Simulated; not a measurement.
Input of a run:

Contents of input.yaml:

```yaml
crystal:
  lattice:
    - [-2.196809, 2.196809, 7.384537]
    - [2.196809, -2.196809, 7.384537]
    - [2.196809, 2.196809, -7.384537]
  atoms:
    - { symbol: Te, position: [0.651889, 0.664252, 0.010433] }
    - { symbol: Te, position: [0.352226, 0.343599, -0.009129] }
    - { symbol: Rb, position: [0.003444, 0.004574, -0.00289] }
    - { symbol: Mn, position: [0.758173, 0.258831, 0.514032], spin: 4.0 }
hamiltonian:
  xc: pbe
  pseudopotentials: { kind: paw }
magnetization:
  spin_polarized: true
kpoints:
  mp_grid: { grid: [9, 9, 9] }
scf:
  occupations: { method: fermi_dirac, width: 0.05 }
output:
  forces: true
  stress: true
  eigenvalues: true
```

Potentials or basis: built-in PAW.

Launch:

```sh
$ dft run input.yaml --threads 2 --pin off --max-ram 5120MiB --backend cpu --events-out ev --progress --plain --runs-dir out
```

**Question.** Predict the largest force.

**Answer.** 0.205 eV/Å.

**Question.** Predict the site moments.

**Answer.** Te -0.07, -0.08; Rb +0.01; Mn +3.83 μB.

**Question.** Predict the band gap on the k mesh.

**Answer.** None (metal or under the smearing width).

**Question.** Predict the absolute moment.

**Answer.** 4.52 μB per cell.

Stress tensor (GPa, compression positive):
```
 0.10  0.00  0.17
 0.00 -0.22  0.18
 0.17  0.18  0.01
```

Caveat: a cell with one magnetic atom can't hold antiferromagnetic order, which such compounds often take; semilocal functionals often make such compounds metallic where correlation or magnetic order opens a gap, which also shifts bond lengths. The run has no spin-orbit coupling, so splittings on Te are missing.

The PBE single point behind this (4 atoms in its input) took 3.9 min on 2 threads of Intel Xeon at 2.7 GHz, with a peak memory of 2.4 GiB. The host was shared, so the time is rough. The program was a development build.
